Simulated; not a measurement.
# ScIn3: structure types compared

2 trial structures of ScIn3 are relaxed, then compared.

Computed with an electronic-structure code (DFT PBE, scalar-relativistic, plane waves, PAW, unless a step's input says otherwise).

**1. The structure to begin with**

The structure is cubic, space group Pm-3m (No. 221). Conventional cell: a = 4.460 Å, b = 4.460 Å, c = 4.460 Å, α = 90.00°, β = 90.00°, γ = 90.00°. Around Sc (site symmetry m-3m) lie 12 In at 3.15 Å. In (site symmetry 4/mmm) has 4 Sc at 3.15 Å and 8 In at 3.15 Å as nearest neighbours.

Coordinates:

```
Sc In
1.0
     4.46000    0.00000    0.00000
     0.00000    4.46000    0.00000
     0.00000    0.00000    4.46000
Sc In
1 3
Cartesian
  0.0000 0.0000 0.0000
  0.0000 2.2300 2.2300
  2.2300 0.0000 2.2300
  2.2300 2.2300 0.0000
```

This is candidate A: structure reported for this formula (Pm-3m, No. 221).

**2. Quick check of gap, pressure and forces (candidate A)**

Contents of input.yaml:

```yaml
crystal:
  lattice:
    - [4.46, 0.0, 0.0]
    - [0.0, 4.46, 0.0]
    - [0.0, 0.0, 4.46]
  atoms:
    - { symbol: Sc, position: [0.0, 0.0, 0.0] }
    - { symbol: In, position: [0.0, 0.5, 0.5] }
    - { symbol: In, position: [0.5, 0.0, 0.5] }
    - { symbol: In, position: [0.5, 0.5, 0.0] }
basis:
  ecutwfc: 420
kpoints:
  mp_grid: { grid: [4, 4, 4] }
hamiltonian:
  xc: pbe
scf:
  occupations: { method: gaussian, width: 0.1 }
  lower_state_search: "off"
output:
  forces: true
  stress: true
  eigenvalues: true
```

On the command line:

```bash
$ dft run input.yaml --threads 1 --pin off --max-ram 2560MiB --backend cpu --events-out ev --progress --plain --runs-dir out
```

Standard output, shortened:

```text
Warning: RAYON_NUM_THREADS=1 ignored (pool sized by the plan → 1); use --threads N
[...]
Pseudopotentials: kind: paw
Pseudopotential: Sc, paw, valence charge 11, recommended cutoff 420 eV (normal), Sc.paw
Pseudopotential: In, paw, valence charge 13, recommended cutoff 420 eV (normal), In.paw
Functional definition: PBE
[...]
Crystal: 4 atoms, lattice volume = 88.717 Å³
Basis set: ecut = 420 eV, 1743 PW (Γ), exchange–correlation on 60×60×60 points (8 copies of the dense FFT grid, shifted against one another)
Bands: 30, of which v1, the nominal top of the filled ones, is band 25 counted from 1 (24 counted from 0)
Symmetry: 48 space group operations
Space group: Pm-3m (ITA 221), of the structure as read, at distance tolerance 4.5e-5 Å
[...]
SCF converged after 7 iterations
Free energy (F): -18930.564404 eV
[...]
E sigma→0 (E₀):  -18930.556388 eV
Entropy (-TS):   -0.016031 eV (-4.008 meV/atom)
Fermi energy:    12.346570 eV
[...]
--- Forces (eV/Å), atoms counted from 1 ---
  atom   1  Sc    -0.00000000     0.00000000    -0.00000000
  atom   2  In     0.00000000     0.00000000     0.00000000
  atom   3  In     0.00000000    -0.00000000     0.00000000
  atom   4  In     0.00000000     0.00000000     0.00000000
[...]
--- Stress (GPa, compression-positive) ---
        4.085138       0.000000       0.000000
       -0.000000       4.085138      -0.000000
        0.000000       0.000000       4.085138
  P = ⅓ Tr σ = 4.0851 GPa (40.851 kbar)
--- Band table (eV; the first three rows and the last of 10) ---
[...]
```

Run time: 1.6 s. Hardware: 1 thread of Intel Xeon at 2.80GHz (Skylake/Cascade Lake), shared host; peak memory 0.4 GiB.

Read-out: pressure 4.1 GPa, largest force 0.00 eV/Å, gap on this mesh none (metal). With stress or forces this large, a rough relaxation on a coarse mesh goes ahead of the careful one.

**3. Rough relaxation on the coarse mesh (candidate A)**

input.yaml: that of step 2 with these lines changed.

```diff
@@ -23 +23,6 @@
   eigenvalues: true
+relax:
+  adjacent_minimum: "off"
+  f_tol: 0.04
+  max_steps: 70
+  cell: { stress_tol: 0.4 }
```

On the command line:

```bash
$ dft run input.yaml --threads 1 --pin off --max-ram 2560MiB --backend cpu --events-out ev --progress --plain --runs-dir out
```

Standard output:

```text
Warning: RAYON_NUM_THREADS=1 ignored (pool sized by the plan → 1); use --threads N
Engine: dft, x86_64-unknown-linux-gnu
[... 4 set-up lines as earlier in the session ...]
  parameter kappa = 0.804
  parameter beta = 0.06672455060314922
  exchange = pbe_x(kappa = kappa, mu = beta*pi^2/3)
  correlation = pbe_c(beta = beta)
Crystal: 4 atoms, lattice volume = 88.717 Å³
Basis set: ecut = 420 eV, 1743 PW (Γ), exchange–correlation on 60×60×60 points (8 copies of the dense FFT grid, shifted against one another)
Bands: 30, of which v1, the nominal top of the filled ones, is band 25 counted from 1 (24 counted from 0)
[... 2 set-up lines as earlier in the session ...]
k-points: 10 of 64
Non-local potential: Sc, projectors of the file, l = 0: 3, l = 1: 2, l = 2: 3, l = 3: 1
Non-local potential: In, projectors of the file, l = 0: 2, l = 1: 2, l = 2: 2, l = 3: 2
PAW form: soft (Blöchl's): semilocal exchange-correlation on the pseudo side does not see the compensation charge
PAW one-centre angular grid: Sc, 590 points (default); XC on 64 Gauss nodes
PAW one-centre angular grid: In, 590 points (default); XC on 64 Gauss nodes
Initial density: superposition of atomic densities (neutral atoms: chi_scale 0, normalization atom), corrected by the library's trained network
Initial wavefunctions: pseudopotential atomic-orbital guess
Functional: x = pbe(κ = 0.804, μ = 0.2195149727645171), c = pbe(β = 0.06672455060314922)
SCF iter   1: F=—  HF=-18930.567319 eV  |F-HF|=—  |Δ(HF+E_count)|=         —  Δρ=2.73e-3  dr2=1.15e-2  ethr=1.77e-3  ⟨swp⟩=5.8  Hψ=1281  notcnv=0
preconditioner: auto → Kerker (q_TF=auto, 2.480 Å⁻¹)  [metal: Δε(μ)=0.099 eV  Ē_g=13.178 eV  σ=0.100 eV  W_gap=0.46  n_scr=26 (ndim 8)  ℏωp=25.5 eV  f_vac=0.000  D(μ)=3.05/eV (n_scr^D=26)]
SCF iter   2: F=—  HF=-18930.565920 eV  |F-HF|=—  |Δ(HF+E_count)|=   1.40e-3  Δρ=1.85e-3  dr2=5.95e-3  ethr=2.29e-5  ⟨swp⟩=1.3  Hψ=392  notcnv=0
SCF iter   3: F=—  HF=-18930.564425 eV  |F-HF|=—  |Δ(HF+E_count)|=   1.50e-3  Δρ=3.37e-4  dr2=1.42e-4  ethr=1.19e-5  ⟨swp⟩=2.0  Hψ=352  notcnv=0
SCF iter   4: F=—  HF=-18930.564406 eV  |F-HF|=—  |Δ(HF+E_count)|=   1.82e-5  Δρ=1.51e-4  dr2=1.68e-5  ethr=2.84e-7  ⟨swp⟩=3.0  Hψ=548  notcnv=0
SCF iter   5: F=—  HF=-18930.564404 eV  |F-HF|=—  |Δ(HF+E_count)|=   2.30e-6  Δρ=4.66e-5  dr2=2.50e-6  ethr=3.36e-8  ⟨swp⟩=2.0  Hψ=356  notcnv=0
SCF iter   6: F=—  HF=-18930.564404 eV  |F-HF|=—  |Δ(HF+E_count)|=   1.62e-7  Δρ=1.42e-5  dr2=1.49e-7  ethr=4.99e-9  ⟨swp⟩=2.0  Hψ=537  notcnv=0
SCF iter   7: F=-18930.564404 eV  HF=-18930.564404 eV  |F-HF|=1.06e-10  |Δ(HF+E_count)|=   1.22e-7  Δρ=2.68e-6  dr2=7.06e-9  ethr=2.00e-10  ⟨swp⟩=6.5  Hψ=1011  notcnv=0
SCF 1 converged in 7 iterations: F = -18930.564404 eV  dr2 = 7.06e-9
relax step   1: F+E_penalty+E_count = -18930.56440404 eV  Δ(F+E_penalty+E_count) = +0.000e0 eV  max|allowed force component| = 2.325e-28 eV/Å  Δτ_max = 0.0000 Å  P = +4.085 GPa  Ω = 88.717 Å³  (7 SCF iters, dr2 threshold 1.00e-7 eV, accepted)
Crystal: 4 atoms, lattice volume = 97.701 Å³
Basis set: ecut = 420 eV, 1935 PW (Γ), exchange–correlation on 60×60×60 points (8 copies of the dense FFT grid, shifted against one another)
Initial density: handed on by an earlier stage of this run
Initial wavefunctions: those handed on with the density
iter 1 solved again at ethr=3.59e-4 eV; its pass at ethr=3.10e-3 eV (dr2=1.80e-1 eV) is discarded
SCF iter   1: F=—  HF=-18930.644454 eV  |F-HF|=—  |Δ(HF+E_count)|=         —  Δρ=7.48e-3  dr2=1.81e-1  ethr=3.59e-4  ⟨swp⟩=1.0  Hψ=1649  notcnv=0
preconditioner: auto → Resta (q_TF=auto, 2.440 Å⁻¹)  ε∞=4.5  [insulator: Δε(μ)=0.228 eV  Ē_g=13.095 eV  σ=0.100 eV  W_gap=0.78  n_scr=26 (ndim 8)  ℏωp=24.3 eV  f_vac=0.000  D(μ)=3.12/eV (n_scr^D=26)  ε∞_Penn≈4.5]
SCF iter   2: F=—  HF=-18930.612208 eV  |F-HF|=—  |Δ(HF+E_count)|=   3.22e-2  Δρ=3.59e-3  dr2=1.16e-2  ethr=3.59e-4  ⟨swp⟩=2.2  Hψ=394  notcnv=0
SCF iter   3: F=—  HF=-18930.609488 eV  |F-HF|=—  |Δ(HF+E_count)|=   2.72e-3  Δρ=1.49e-3  dr2=2.41e-3  ethr=2.33e-5  ⟨swp⟩=2.3  Hψ=596  notcnv=0
SCF iter   4: F=—  HF=-18930.608666 eV  |F-HF|=—  |Δ(HF+E_count)|=   8.22e-4  Δρ=2.37e-4  dr2=6.95e-5  ethr=4.83e-6  ⟨swp⟩=2.0  Hψ=551  notcnv=0
SCF iter   5: F=—  HF=-18930.608821 eV  |F-HF|=—  |Δ(HF+E_count)|=   1.55e-4  Δρ=5.18e-5  dr2=1.91e-6  ethr=1.39e-7  ⟨swp⟩=2.0  Hψ=484  notcnv=0
SCF iter   6: F=-18930.608821 eV  HF=-18930.608821 eV  |F-HF|=4.02e-8  |Δ(HF+E_count)|=   3.41e-7  Δρ=1.08e-5  dr2=6.79e-8  ethr=8.00e-10  ⟨swp⟩=6.5  Hψ=1199  notcnv=0
SCF 2 converged in 6 iterations: F = -18930.608821 eV  dr2 = 6.79e-8
relax step   2: F+E_penalty+E_count = -18930.60882097 eV  Δ(F+E_penalty+E_count) = -4.442e-2 eV  max|allowed force component| = 6.495e-29 eV/Å  Δτ_max = 0.0000 Å  P = -1.871 GPa  Ω = 97.701 Å³  energy of the carried Pulay correction = -2.361e-3 eV  (6 SCF iters, dr2 threshold 4.00e-7 eV, accepted)
Crystal: 4 atoms, lattice volume = 94.689 Å³
Basis set: ecut = 420 eV, 1863 PW (Γ), exchange–correlation on 60×60×60 points (8 copies of the dense FFT grid, shifted against one another)
iter 1 solved again at ethr=3.09e-5 eV; its pass at ethr=3.10e-3 eV (dr2=1.55e-2 eV) is discarded
SCF iter   1: F=—  HF=-18930.632747 eV  |F-HF|=—  |Δ(HF+E_count)|=         —  Δρ=2.26e-3  dr2=1.57e-2  ethr=3.09e-5  ⟨swp⟩=1.0  Hψ=1546  notcnv=0
preconditioner: auto → Resta (q_TF=auto, 2.453 Å⁻¹)  ε∞=4.7  [insulator: Δε(μ)=0.134 eV  Ē_g=12.864 eV  σ=0.100 eV  W_gap=0.55  n_scr=26 (ndim 8)  ℏωp=24.7 eV  f_vac=0.000  D(μ)=2.79/eV (n_scr^D=18)  ε∞_Penn≈4.7]
SCF iter   2: F=—  HF=-18930.630180 eV  |F-HF|=—  |Δ(HF+E_count)|=   2.57e-3  Δρ=9.14e-4  dr2=2.51e-3  ethr=3.09e-5  ⟨swp⟩=2.0  Hψ=318  notcnv=0
SCF iter   3: F=—  HF=-18930.629673 eV  |F-HF|=—  |Δ(HF+E_count)|=   5.07e-4  Δρ=1.64e-4  dr2=3.24e-5  ethr=5.02e-6  ⟨swp⟩=2.0  Hψ=353  notcnv=0
SCF iter   4: F=—  HF=-18930.629772 eV  |F-HF|=—  |Δ(HF+E_count)|=   9.89e-5  Δρ=5.12e-5  dr2=1.78e-6  ethr=6.49e-8  ⟨swp⟩=3.0  Hψ=559  notcnv=0
iter 5 did not close the SCF: its close was put off for the readings that it lacked (scf_convergence_deferred on its scf_iter line)
SCF iter   5: F=-18930.629773 eV  HF=-18930.629773 eV  |F-HF|=2.05e-8  |Δ(HF+E_count)|=   9.63e-8  Δρ=9.27e-6  dr2=6.69e-8  ethr=3.57e-9  ⟨swp⟩=2.5  Hψ=453  notcnv=0
SCF iter   6: F=-18930.629773 eV  HF=-18930.629773 eV  |F-HF|=3.31e-10  |Δ(HF+E_count)|=   2.62e-8  Δρ=1.61e-6  dr2=1.69e-9  ethr=1.34e-10  ⟨swp⟩=2.0  Hψ=926  notcnv=0
SCF 3 converged in 6 iterations: F = -18930.629773 eV  dr2 = 1.69e-9
relax step   3: F+E_penalty+E_count = -18930.62977256 eV  Δ(F+E_penalty+E_count) = -2.095e-2 eV  max|allowed force component| = 4.372e-29 eV/Å  Δτ_max = 0.0000 Å  P = -0.228 GPa  Ω = 94.689 Å³  energy of the carried Pulay correction = -1.611e-3 eV  (6 SCF iters, dr2 threshold 4.00e-7 eV, accepted)
Basis set: ecut = 420 eV, 1863 PW (Γ), exchange–correlation on 64×64×64 points (8 copies of the dense FFT grid, shifted against one another)
Initial wavefunctions: pseudopotential atomic-orbital guess (no wavefunctions were taken with the density)
iter 1 solved again at ethr=1.39e-8 eV; its pass at ethr=3.10e-3 eV (dr2=6.97e-6 eV) is discarded
SCF iter   1: F=—  HF=-18930.631323 eV  |F-HF|=—  |Δ(HF+E_count)|=         —  Δρ=1.20e-4  dr2=2.49e-6  ethr=1.39e-8  ⟨swp⟩=3.8  Hψ=2072  notcnv=0
preconditioner: auto → Resta (q_TF=auto, 2.453 Å⁻¹)  ε∞=4.7  [insulator: Δε(μ)=0.150 eV  Ē_g=12.939 eV  σ=0.100 eV  W_gap=0.60  n_scr=26 (ndim 8)  ℏωp=24.7 eV  f_vac=0.000  D(μ)=2.91/eV (n_scr^D=18)  ε∞_Penn≈4.7]
SCF iter   2: F=—  HF=-18930.631256 eV  |F-HF|=—  |Δ(HF+E_count)|=   6.71e-5  Δρ=5.70e-5  dr2=5.13e-7  ethr=4.99e-9  ⟨swp⟩=2.0  Hψ=450  notcnv=0
SCF iter   3: F=—  HF=-18930.631256 eV  |F-HF|=—  |Δ(HF+E_count)|=   6.16e-7  Δρ=1.30e-5  dr2=4.11e-8  ethr=1.03e-9  ⟨swp⟩=3.0  Hψ=539  notcnv=0
iter 4 did not close the SCF: its close was put off for the readings that it lacked (scf_convergence_deferred on its scf_iter line)
SCF iter   4: F=-18930.631256 eV  HF=-18930.631256 eV  |F-HF|=7.64e-11  |Δ(HF+E_count)|=   2.75e-8  Δρ=3.93e-7  dr2=8.28e-11  ethr=8.22e-11  ⟨swp⟩=2.6  Hψ=518  notcnv=0
iter 5 did not close the SCF: its close was put off for the readings that it lacked (scf_convergence_deferred on its scf_iter line)
SCF iter   5: F=-18930.631256 eV  HF=-18930.631256 eV  |F-HF|=3.64e-12  |Δ(HF+E_count)|=  4.69e-10  Δρ=1.11e-7  dr2=5.39e-12  ethr=1.00e-12  ⟨swp⟩=1.4  Hψ=308  notcnv=0
SCF iter   6: F=-18930.631256 eV  HF=-18930.631256 eV  |F-HF|=3.64e-12  |Δ(HF+E_count)|=  1.46e-11  Δρ=2.49e-8  dr2=5.47e-13  ethr=1.00e-12  ⟨swp⟩=1.9  Hψ=673  notcnv=0
SCF 4 converged in 6 iterations: F = -18930.631256 eV  dr2 = 5.47e-13
relax step   4: F+E_penalty+E_count = -18930.63125646 eV  Δ(F+E_penalty+E_count) = -1.484e-3 eV  max|allowed force component| = 4.569e-29 eV/Å  Δτ_max = 0.0000 Å  P = -0.238 GPa  Ω = 94.689 Å³  stress off target by 2.38e-1 GPa  SCF on the basis re-selected at this cell (its energy is not comparable with the rows above)  (6 SCF iters)
basis re-selected at this cell: Δ(F+E_penalty+E_count) = -1.484e-3 eV, ΔP = -0.010 GPa vs the last step (what re-selecting the basis moved, of the pressure what is left beyond the Pulay correction that the steps carried, after the strain that the cell walked since its last selection, with what the two solves' SCF thresholds leave and, on support functions, any second-order correction that the steps lacked; it is no measure of the basis error at this ecutwfc). The dense FFT grid was sized anew with the basis: this SCF ran on 32×32×32 points, the steps before it on 30×30×30, so part of this shift can come from that change (see relax.cell in the input reference). This SCF's stress stands 2.38e-1 GPa from its target on what of the cell is left free (relax.cell.stress_tol is 4.00e-1 GPa) and its largest allowed force component is 4.57e-29 eV/Å (relax.f_tol is 4.00e-2 eV/Å): within both
SCF converged after 6 iterations
Free energy (F): -18930.631256 eV
Harris-Foulkes:  -18930.631256 eV  (|F-HF|=3.64e-12)
Internal energy: -18930.616692 eV  (E = F + TS)
E sigma→0 (E₀):  -18930.623974 eV
Entropy (-TS):   -0.014564 eV (-3.641 meV/atom)
Fermi energy:    11.378130 eV
--- Per-component energies (eV) ---
  E_band       = -185.920011
  E_kinetic    = 989.020641
  E_local      = -3884.111905  (includes V_loc(G=0)·N_el)
  E_nonlocal   = 1181.548664
  E_hartree    = 1488.711329
  E_xc         = -752.825709
  E_vxc        = -430.303470  (∫ρ·V_xc dr)
  E_paw        = -13415.783661  (= ΣΔE_a)
  E_vpaw       = -1019.496705  (= ΣTr[D̂ρ^β])
  E_aug_tail   = 0.000089  (compensation charges beyond the density's cutoff)
  E_ewald      = -4537.176139
  E_smearing   = -0.014564  (= −TS)
  E_closure    = 0.000000  (closes the sum)
  Σ components = -18930.631256   (vs F -18930.631256, Δ=0.00e0)
--- Forces (eV/Å), atoms counted from 1 ---
  atom   1  Sc     0.00000000     0.00000000    -0.00000000
  atom   2  In     0.00000000     0.00000000     0.00000000
  atom   3  In    -0.00000000    -0.00000000     0.00000000
  atom   4  In     0.00000000     0.00000000     0.00000000
  max |Σ_I F_I| component: 3.18e-29 eV/Å
--- Stress (GPa, compression-positive) ---
       -0.237572       0.000000      -0.000000
        0.000000      -0.237572      -0.000000
       -0.000000      -0.000000      -0.237572
  P = ⅓ Tr σ = -0.2376 GPa (-2.376 kbar)
--- Band table (eV; the first three rows and the last of 10) ---
  k-point 0: bands = ["-38.7848", "-17.4156", "-17.4156", "-17.4156", "-3.5672", "-3.5500", "-3.5500", "-3.5500", "-3.3350", "-3.3350", "-3.1619", "-3.1619", "-3.1619", "-3.0849", "-3.0849", "-2.9123", "-2.8938", "-2.8938", "-2.8938", "1.8332", "8.7590", "8.7590", "9.5244", "9.5244", "9.5244", "12.5531", "12.5531", "12.5531", "13.6329", "13.8347"]
  k-point 1: bands = ["-38.7847", "-17.4194", "-17.4157", "-17.4157", "-3.5340", "-3.5028", "-3.4675", "-3.4675", "-3.3196", "-3.2771", "-3.1779", "-3.1623", "-3.1623", "-3.1360", "-3.0839", "-2.9948", "-2.9948", "-2.9582", "-2.8937", "2.3120", "6.2628", "9.1407", "9.7725", "9.7725", "11.2523", "12.2405", "12.4057", "12.4057", "12.5603", "13.8112"]
  k-point 2: bands = ["-38.7846", "-17.4232", "-17.4158", "-17.4158", "-3.5164", "-3.4113", "-3.2907", "-3.2894", "-3.2894", "-3.2282", "-3.2280", "-3.2280", "-3.1954", "-3.1878", "-3.1260", "-3.1260", "-3.0898", "-3.0286", "-2.8937", "3.4029", "4.2812", "10.0257", "10.0257", "10.1579", "10.4949", "12.4481", "12.5207", "12.5207", "12.5676", "13.6251"]
  k-point 9: bands = ["-38.7843", "-17.4207", "-17.4207", "-17.4207", "-3.4286", "-3.4286", "-3.4286", "-3.4096", "-3.3342", "-3.3342", "-3.3342", "-3.1522", "-3.1522", "-3.1522", "-3.1020", "-3.1020", "-2.9237", "-2.9237", "-2.9237", "6.5594", "6.5594", "6.5594", "7.5037", "8.5218", "8.5218", "8.5218", "12.4677", "13.0113", "13.0113", "13.8185"]
--- Relaxed structure (3 steps of the walk, 3 accepted, 1 SCFs on fresh bases) ---
  F+E_penalty+E_count = -18930.63125646 eV   max|allowed force component| = 4.569e-29 eV/Å   (the final SCF, on the basis selected at the relaxed cell)
  cell:  # Å, volume = 94.6890 Å³
    - [4.557917240463333, 3.849979097813156e-34, -2.5679065925163148e-34]
    - [3.849979097813156e-34, 4.557917240463333, 2.8888949165808538e-34]
    - [-5.1358131850326295e-34, 2.8888949165808538e-34, 4.557917240463333]
  atoms:
    - { symbol: Sc, position: [6.765224767278931e-34, -4.893992384841163e-34, -5.757638099814e-35] }
    - { symbol: In, position: [-1.3962272392046102e-33, 0.49999999999999994, 0.49999999999999994] }
    - { symbol: In, position: [0.49999999999999994, 1.4394095249536147e-34, 0.49999999999999994] }
    - { symbol: In, position: [0.49999999999999994, 0.49999999999999994, -5.757638099810072e-35] }
```

Wall time 7 s (1 thread of Intel Xeon at 2.80GHz (Skylake/Cascade Lake), shared host); peak memory 0.43 GiB.

Relaxation path:

| step | energy from step 1 (eV/cell) | largest force component (eV/Å) | pressure (GPa) | volume (Å³) |
| --- | --- | --- | --- | --- |
| 1 | 0.0000 | 0.0000 | 4.09 | 88.72 |
| 2 | -0.0444 | 0.0000 | -1.87 | 97.70 |
| 3 | -0.0654 | 0.0000 | -0.23 | 94.69 |
| 4 | -0.0669 | 0.0000 | -0.24 | 94.69 |

Step 1 is the start. Step 4 repeats the geometry before it on a plane-wave basis chosen anew for that cell, so its energy need not be comparable with the rows above.

|  | before | after | change |
| --- | --- | --- | --- |
| a (Å) | 4.460 | 4.558 | +2.2 % |
| b (Å) | 4.460 | 4.558 | +2.2 % |
| c (Å) | 4.460 | 4.558 | +2.2 % |
| volume (Å³/atom) | 22.18 | 23.67 | +6.7 % |
| shortest distance (Å) | 3.154 | 3.223 | +2.2 % |
| space group (0.01 Å) | Pm-3m | Pm-3m | same |

The run keeps the 48 symmetry operations of the start, so it could not have lowered the symmetry.

[end of part 1 of 3]
